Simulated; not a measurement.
## HfTeS: the effect of Hubbard term

The system is HfTeS.

```xyz
3
Lattice="3.8154 0.0000 0.0000 -1.9077 3.3042 0.0000 0.0000 0.0000 6.6061" Properties=species:S:1:pos:R:3 pbc="T T T"
Hf    0.0000    2.2028    0.1973
Te    0.0000    0.0000    4.9376
S     1.9077    1.1014    1.4713
```

The cell comes from a database or a generator and needn't be the stable form of this composition.

Alike in all runs:

| Item | Value |
| --- | --- |
| Program | unnamed code |
| Task | band structure |
| Functional | r2SCAN |
| Potentials or basis | built-in PAW |
| Cutoff | 500 eV (not typed: the program's choice for these potentials) |
| k mesh | 8 × 8 × 4 |
| Occupations | fermi-dirac, width 0.05 eV |
| Spin | no spin polarisation |
| Path | [["G", "M", "K", "G", "A", "L", "H", "A"], ["L", "M"], ["K", "H"]] |
| Points for each segment of the path | 14 |
| Hubbard projectors | ortho-atomic (the default) |
| Double counting | fll (the default) |

| Hubbard term | gap on the mesh (eV) | pressure (GPa) | largest force (eV/Å) |
| --- | --- | --- | --- |
| none | 0.15 | 0.4 | 0.07 |
| Hf d U = 1 eV | 0.30 | 1.3 | 0.16 |
| Hf d U = 2 eV | ? | ? | ? |
| Hf d U = 3 eV | 0.66 | 3.1 | 0.36 |
| Hf d U = 4 eV | 0.88 | 4.0 | 0.47 |
| Hf d U = 5 eV | 1.12 | 5.1 | 0.59 |
| Hf d U = 6 eV | 1.40 | 6.1 | 0.71 |
| Hf d U = 8 eV | 2.01 | 8.1 | 0.95 |

Task: What does the run with Hubbard term Hf d U = 2 eV give?

Result: gap on the mesh 0.46 eV; pressure 2.2 GPa; largest force 0.26 eV/Å.

Worked out: A parabola through the other rows of the gap on the mesh, of slope 0.182 eV per eV there, gives 0.47 eV, against the run's 0.46. A parabola through the other rows of the pressure, of slope 0.919 GPa per eV there, gives 2.2 GPa, against the run's 2.2. A parabola through the other rows of the largest force, of slope 0.101 eV/Å per eV there, gives 0.26 eV/Å, against the run's 0.26.

Caveats: spin-orbit coupling is left out, which moves the levels of the heavy elements; the PAW data sets come from PBE, with cores solved anew for the run's functional, which leaves a small shift of forces and pressure.

A gap of «none» marks a metal or a gap under the smearing width.

Wall time of the runs with 3 atoms in the input: r2SCAN+U band structure (7 runs), 28 to 39 s each; r2SCAN band structure, 38 s. They ran on 2 threads of Arm Neoverse V1. Launch command: `dft run input.yaml --threads 2 --pin off --max-ram 5632MiB --backend cpu --events-out ev --progress --plain --runs-dir out`. The times give a sense of scale, and aren't a controlled comparison. The hosts were shared with other jobs. The program was a development build.
